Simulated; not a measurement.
# GaH₂ (doublet): wave-function methods side by side at distance Ga1–H2 = 3.014 Å, aug-cc-pVDZ

Aim: climb from Hartree-Fock through coupled cluster and multireference methods for GaH₂ (doublet) at one geometry and basis, and see what each rung misses.

Program: an electronic-structure code, Gaussian basis. Level of theory: aug-cc-pVDZ, core rule «outside noble gas», up to 14 orbitals frozen. These are calculated values, not measurements.

Plan: UHF; CCSD(T) on ROHF; CCSD(T) on UHF; BCCD(T) on ROHF; CISD; CCSDT(Q) on ROHF; CCSDT(Q) on UHF; CASSCF and MRCISD+Q, 3 electrons in 3 orbitals; CASSCF and NEVPT2, 3 electrons in 3 orbitals; CASSCF and MRCISD+Q, 5 electrons in 6 orbitals; CASSCF and NEVPT2, 5 electrons in 6 orbitals; Full CI.

17 further runs of the same task are left out: 5 for a known fault of the program, 10 that didn't finish, 2 set aside as unsound or not needed.

## Step 1: The geometry

The geometry derives from a PBE0/def2-TZVP stationary point (not a proven minimum). One bond is set to the value named and the two fragments are kept rigid. No spin-orbit coupling is included. The filled d shell of Ga may be among the frozen orbitals whatever the setting's name suggests; the logs give the count.

3 atoms, charge 0, spin multiplicity 2.

Atoms are counted from 1 here; the program's logs count them from 0.

Bond lengths: Ga1–H3 1.593 Å.

As a file:

| atom | x (Å) | y (Å) | z (Å) |
| --- | --- | --- | --- |
| Ga1 | 0.00000 | -0.03214 | 0.01733 |
| H2 | 0.00000 | 1.46426 | -2.59897 |
| H3 | 0.00000 | 0.75894 | 1.40044 |

In the tables R marks a restricted open-shell determinant and U an unrestricted one; 'pair' is the active space of 3 electrons in 3 orbitals; 'valence' is the active space of 5 electrons in 6 orbitals; energies count from the table's Hartree-Fock row.

## Step 2: UHF

The input, in.yaml:

```yaml
crystal:
  periodic: [false, false, false]
  atoms:
    - {symbol: Ga, position_ang: [0.000000, -0.032139, 0.017326]}
    - {symbol: H, position_ang: [0.000000, 1.464256, -2.598968]}
    - {symbol: H, position_ang: [0.000000, 0.758935, 1.400438]}
basis:
  gaussian: {orbitals: aug-cc-pVDZ}
magnetization: {spin_polarized: true, initial_magnetization: 1}
hamiltonian: {xc: hf}
output: {orbitals: {seedname: orbitals}}
```

On the command line:

```sh
dft run in.yaml --threads 1 --pin off --events-out ev --progress --plain --max-ram 2393MiB
```

The program printed:

```text
Functional definition: HF
  name "HF"
  cite "Fock, Z. Phys. 61, 126 (1930) doi:10.1007/BF01340294"
  parent pbe
  exchange = exact_x
  correlation = 0
576 factors; integrals over basis functions are off by at most 5.3e-4 eV
mean field evaluation 1: about -52359.8502 eV, gradient 7.0e0 eV
mean field evaluation 2: about -52359.8507 eV, gradient 7.0e0 eV
mean field evaluation 4: about -52361.4025 eV, gradient 2.9e0 eV
mean field evaluation 8: about -52361.9495 eV, gradient 1.6e-1 eV
mean field evaluation 16: about -52361.5482 eV, gradient 2.1e0 eV
mean field evaluation 32: about -52351.2114 eV, gradient 1.1e1 eV
mean field evaluation 64: about -52361.8486 eV, gradient 4.1e-1 eV
mean field evaluation 96: about -52355.0984 eV, gradient 2.3e-1 eV
mean field -52361.95032307 eV, -1924.2661821682 hartree, gradient 1.2e-5 eV, S^2 0.918428; 2 other end points of the search recorded, 0 dependent functions left out
reference -52361.95032307 eV, -1924.2661821682 hartree; 17, 16 occupied and 37, 38 virtual orbitals, 576 factors
Total energy: -52361.95032307 eV, -1924.2661821682 hartree
```

It took 1.1 s on 1 thread of AMD EPYC 9R45, shared host.

From the report: ⟨S²⟩ of the determinant 0.918 (pure doublet: 0.75).

## Step 3: CCSD(T) on ROHF

in.yaml, as its differences from that of step 2:

```diff
@@ -8,4 +8,4 @@
   gaussian: {orbitals: aug-cc-pVDZ}
-magnetization: {spin_polarized: true, initial_magnetization: 1}
-hamiltonian: {xc: hf}
-output: {orbitals: {seedname: orbitals}}
+magnetization: {spin_polarized: false, initial_magnetization: 1}
+correlation: {method: ccsd_t, electrons: outside_noble_gas}
+output: {forces: true}
```

Launched as before.

The program printed, cut to the lines that bear on the results:

```text
Functional definition: HF
  name "HF"
  cite "Fock, Z. Phys. 61, 126 (1930) doi:10.1007/BF01340294"
  parent pbe
[...]
576 factors; integrals over basis functions are off by at most 5.3e-4 eV
[...]
mean field -52361.86879940 eV, -1924.2631862284 hartree, gradient 1.5e-6 eV, S^2 0.750000; 5 other end points of the search recorded, 0 dependent functions left out
[...]
determinant -52361.86879940 eV, -1924.2631862284 hartree, with singles and doubles -52363.92800263 eV, -1924.3388605514 hartree
determinant -52355.09579804 eV, -1924.0142830193 hartree, with singles and doubles -52357.31829201 eV, -1924.0959581664 hartree
14 core orbitals not correlated: weight in the atoms' cores, before any rotation towards them, 0.999 or more for the frozen orbitals, at most 0.001 for the correlated occupied ones
reference -52361.86879940 eV, -1924.2631862284 hartree; 3, 2 occupied and 37, 38 virtual orbitals, 576 factors
second order -1.45588578 eV of doubles, -0.00926356 eV of singles
cycle   1  -2.04685274 eV  change   -5.8e-2 eV  update   2.0e-2
[...]
cycle  16  -2.06865110 eV  change    3.8e-7 eV  update   2.0e-6
perturbative correction -0.03337998 eV, -0.0012266916 hartree
[...]
Total energy: -52363.97083048 eV, -1924.3404344459 hartree
Atom 0 at     0.000000    -0.032139     0.017326 Å, force    -0.000000    -0.435296    -1.086497 eV/Å
Atom 1 at     0.000000     1.464256    -2.598968 Å, force     0.000000    -0.095699     0.177650 eV/Å
Atom 2 at     0.000000     0.758935     1.400438 Å, force    -0.000000     0.530995     0.908847 eV/Å
Dipole moment:     0.000000    -0.053808     0.077499 e Å
```

Wall time 3.4 s (1 thread of AMD EPYC 9R45, shared host).

From the report: correlation -2.1020 eV; T1 0.043; largest double amplitude 0.05.

## Step 4: CCSD(T) on UHF

in.yaml, as its differences from that of step 3:

```diff
@@ -8,3 +8,3 @@
   gaussian: {orbitals: aug-cc-pVDZ}
-magnetization: {spin_polarized: false, initial_magnetization: 1}
+magnetization: {spin_polarized: true, initial_magnetization: 1}
 correlation: {method: ccsd_t, electrons: outside_noble_gas}
```

Same command.

The program printed, cut to the lines that bear on the results:

```text
Functional definition: HF
  name "HF"
  cite "Fock, Z. Phys. 61, 126 (1930) doi:10.1007/BF01340294"
  parent pbe
[...]
576 factors; integrals over basis functions are off by at most 5.3e-4 eV
[...]
mean field -52361.95032307 eV, -1924.2661821682 hartree, gradient 1.7e-6 eV, S^2 0.918429; 9 other end points of the search recorded, 0 dependent functions left out
determinant -52361.95032307 eV, -1924.2661821682 hartree, with singles and doubles -52363.93958431 eV, -1924.3392861702 hartree
determinant -52359.97176092 eV, -1924.1934713502 hartree, with singles and doubles -52361.79466252 eV, -1924.2604617485 hartree
determinant -52359.95618629 eV, -1924.1928989930 hartree, with singles and doubles -52361.65171330 eV, -1924.2552084615 hartree
determinant -52359.82281591 eV, -1924.1879977221 hartree, with singles and doubles -52361.50329515 eV, -1924.2497541949 hartree
determinant -52359.73759676 eV, -1924.1848659762 hartree, with singles and doubles -52361.38552794 eV, -1924.2454263298 hartree
14 core orbitals not correlated: weight in the atoms' cores, before any rotation towards them, 0.999 or more for the frozen orbitals, at most 0.001 for the correlated occupied ones
reference -52361.95032307 eV, -1924.2661821682 hartree; 3, 2 occupied and 37, 38 virtual orbitals, 576 factors
second order -1.34655347 eV of doubles, -0.00000000 eV of singles
cycle   1  -1.97713734 eV  change   -6.8e-2 eV  update   1.9e-2
[...]
cycle  21  -1.98810653 eV  change    4.8e-8 eV  update   1.8e-7
perturbative correction -0.03262393 eV, -0.0011989073 hartree
[...]
Total energy: -52363.97105354 eV, -1924.3404426431 hartree
Atom 0 at     0.000000    -0.032139     0.017326 Å, force     0.000000    -0.430568    -1.090816 eV/Å
Atom 1 at     0.000000     1.464256    -2.598968 Å, force    -0.000000    -0.099220     0.183504 eV/Å
Atom 2 at     0.000000     0.758935     1.400438 Å, force    -0.000000     0.529788     0.907312 eV/Å
Dipole moment:     0.000000    -0.055206     0.080362 e Å
```

Wall time 4.2 s (1 thread of AMD EPYC 9R45, shared host).

From the report: ⟨S²⟩ of the determinant 0.918 (pure doublet: 0.75); correlation -2.0207 eV; T1 0.056; largest double amplitude 0.05.

## Step 5: BCCD(T) on ROHF

in.yaml, as its differences from that of step 4:

```diff
@@ -8,4 +8,3 @@
   gaussian: {orbitals: aug-cc-pVDZ}
-magnetization: {spin_polarized: true, initial_magnetization: 1}
-correlation: {method: ccsd_t, electrons: outside_noble_gas}
-output: {forces: true}
+magnetization: {spin_polarized: false, initial_magnetization: 1}
+correlation: {method: bccd_t, electrons: outside_noble_gas}
```

Launched as before.

The program printed, cut to the lines that bear on the results:

```text
Functional definition: HF
  name "HF"
  cite "Fock, Z. Phys. 61, 126 (1930) doi:10.1007/BF01340294"
  parent pbe
[...]
576 factors; integrals over basis functions are off by at most 5.3e-4 eV
[...]
mean field -52361.86879940 eV, -1924.2631862284 hartree, gradient 1.5e-6 eV, S^2 0.750000; 5 other end points of the search recorded, 0 dependent functions left out
[...]
determinant -52361.86879940 eV, -1924.2631862284 hartree, with singles and doubles -52363.92800263 eV, -1924.3388605514 hartree
determinant -52355.09579804 eV, -1924.0142830193 hartree, with singles and doubles -52357.31829201 eV, -1924.0959581664 hartree
14 core orbitals not correlated: weight in the atoms' cores, before any rotation towards them, 0.999 or more for the frozen orbitals, at most 0.001 for the correlated occupied ones
reference -52361.86879940 eV, -1924.2631862284 hartree; 3, 2 occupied and 37, 38 virtual orbitals, 576 factors
second order -1.45588578 eV of doubles, -0.00926356 eV of singles
cycle   1  -2.05552596 eV  change   -6.7e-2 eV  update   2.1e-2
[...]
cycle  15  -2.06818170 eV  change   -1.3e-6 eV  update   4.5e-6
perturbative correction -0.03414970 eV, -0.0012549785 hartree
Total energy: -52363.97113080 eV, -1924.3404454825 hartree
```

Run time: 2.4 s. Hardware: 1 thread of AMD EPYC 9R45, shared host.

From the report: correlation -2.1023 eV; largest double amplitude 0.05.

## Step 6: CISD

in.yaml, as its differences from that of step 5:

```diff
@@ -9,2 +9,2 @@
 magnetization: {spin_polarized: false, initial_magnetization: 1}
-correlation: {method: bccd_t, electrons: outside_noble_gas}
+correlation: {active_space: {ras: {orbitals: [2, 1, 37], electrons: 5, max_holes: 2, max_particles: 2}, fixed_orbitals: true}}
```

Same command.

The program printed:

```text
Functional definition: HF
  name "HF"
  cite "Fock, Z. Phys. 61, 126 (1930) doi:10.1007/BF01340294"
  parent pbe
  exchange = exact_x
  correlation = 0
576 factors; integrals over basis functions are off by at most 5.3e-4 eV
mean field evaluation 1: about -52359.7252 eV, gradient 7.8e0 eV
mean field evaluation 2: about -52359.7257 eV, gradient 7.8e0 eV
mean field evaluation 4: about -52361.0956 eV, gradient 3.1e0 eV
mean field evaluation 8: about -52361.8125 eV, gradient 1.5e0 eV
mean field evaluation 16: about -52355.3572 eV, gradient 2.1e1 eV
mean field evaluation 32: about -52355.0958 eV, gradient 1.4e-6 eV
mean field -52361.86879940 eV, -1924.2631862284 hartree, gradient 1.5e-6 eV, S^2 0.750000; 5 other end points of the search recorded, 0 dependent functions left out
reference -52361.86879940 eV, -1924.2631862284 hartree; 17, 16 occupied and 37, 38 virtual orbitals, 576 factors
state -52363.87238620 eV, -1924.3368166854 hartree
Total energy: -52363.87238620 eV, -1924.3368166854 hartree
```

It took 1.2 s on 1 thread of AMD EPYC 9R45, shared host.

From the report: 8,934 determinants.

## Step 7: CCSDT(Q) on ROHF

in.yaml, as its differences from that of step 6:

```diff
@@ -9,2 +9,2 @@
 magnetization: {spin_polarized: false, initial_magnetization: 1}
-correlation: {active_space: {ras: {orbitals: [2, 1, 37], electrons: 5, max_holes: 2, max_particles: 2}, fixed_orbitals: true}}
+correlation: {method: ccsdt_q, electrons: outside_noble_gas}
```

The command is unchanged.

The program printed, cut to the lines that bear on the results:

```text
Functional definition: HF
  name "HF"
  cite "Fock, Z. Phys. 61, 126 (1930) doi:10.1007/BF01340294"
  parent pbe
[...]
959 factors; integrals over basis functions are off by at most 2.6e-7 eV
[...]
mean field -52361.86884049 eV, -1924.2631877386 hartree, gradient 1.5e-6 eV, S^2 0.750000; 5 other end points of the search recorded, 0 dependent functions left out
[...]
determinant -52361.86884049 eV, -1924.2631877386 hartree, with singles and doubles -52363.92804953 eV, -1924.3388622750 hartree
determinant -52355.09583142 eV, -1924.0142842462 hartree, with singles and doubles -52357.31833336 eV, -1924.0959596861 hartree
14 core orbitals not correlated: weight in the atoms' cores, before any rotation towards them, 0.999 or more for the frozen orbitals, at most 0.001 for the correlated occupied ones
reference -52361.86884049 eV, -1924.2631877386 hartree; 3, 2 occupied and 37, 38 virtual orbitals, 959 factors
second order -1.45589199 eV of doubles, -0.00926352 eV of singles
cycle   1  -1.84180307 eV  change   -3.8e-1 eV  update   6.7e-2
[...]
cycle  21  -2.11656333 eV  change    2.0e-7 eV  update   3.8e-7
perturbative correction -0.00115820 eV, -0.0000425632 hartree
Total energy: -52363.98656203 eV, -1924.3410125697 hartree
```

It took 7.5 s on 1 thread of AMD EPYC 9R45, shared host.

From the report: correlation -2.1177 eV; T1 0.047; largest double amplitude 0.06.

## Step 8: CCSDT(Q) on UHF

in.yaml, as its differences from that of step 7:

```diff
@@ -8,3 +8,3 @@
   gaussian: {orbitals: aug-cc-pVDZ}
-magnetization: {spin_polarized: false, initial_magnetization: 1}
+magnetization: {spin_polarized: true, initial_magnetization: 1}
 correlation: {method: ccsdt_q, electrons: outside_noble_gas}
```

Same command.

The program printed, cut to the lines that bear on the results:

```text
Functional definition: HF
  name "HF"
  cite "Fock, Z. Phys. 61, 126 (1930) doi:10.1007/BF01340294"
  parent pbe
[...]
959 factors; integrals over basis functions are off by at most 2.6e-7 eV
[...]
mean field -52361.95036352 eV, -1924.2661836548 hartree, gradient 1.3e-6 eV, S^2 0.918428; 9 other end points of the search recorded, 0 dependent functions left out
determinant -52361.95036352 eV, -1924.2661836548 hartree, with singles and doubles -52363.93963115 eV, -1924.3392878916 hartree
determinant -52359.97180235 eV, -1924.1934728726 hartree, with singles and doubles -52361.79470537 eV, -1924.2604633230 hartree
determinant -52359.95622752 eV, -1924.1929005083 hartree, with singles and doubles -52361.65175862 eV, -1924.2552101270 hartree
determinant -52359.82285747 eV, -1924.1879992495 hartree, with singles and doubles -52361.50333979 eV, -1924.2497558355 hartree
determinant -52359.73763835 eV, -1924.1848675047 hartree, with singles and doubles -52361.38556781 eV, -1924.2454277951 hartree
14 core orbitals not correlated: weight in the atoms' cores, before any rotation towards them, 0.999 or more for the frozen orbitals, at most 0.001 for the correlated occupied ones
reference -52361.95036352 eV, -1924.2661836548 hartree; 3, 2 occupied and 37, 38 virtual orbitals, 959 factors
second order -1.34655983 eV of doubles, -0.00000000 eV of singles
cycle   1  -1.70164134 eV  change   -3.6e-1 eV  update   6.7e-2
[...]
cycle  27  -2.03464062 eV  change    2.8e-7 eV  update   2.9e-7
perturbative correction -0.00108930 eV, -0.0000400311 hartree
Total energy: -52363.98609345 eV, -1924.3409953498 hartree
```

It took 9 s on 1 thread of AMD EPYC 9R45, shared host.

From the report: ⟨S²⟩ of the determinant 0.918 (pure doublet: 0.75); correlation -2.0357 eV; T1 0.056; largest double amplitude 0.06.

(Continued in part 2 of 2.)
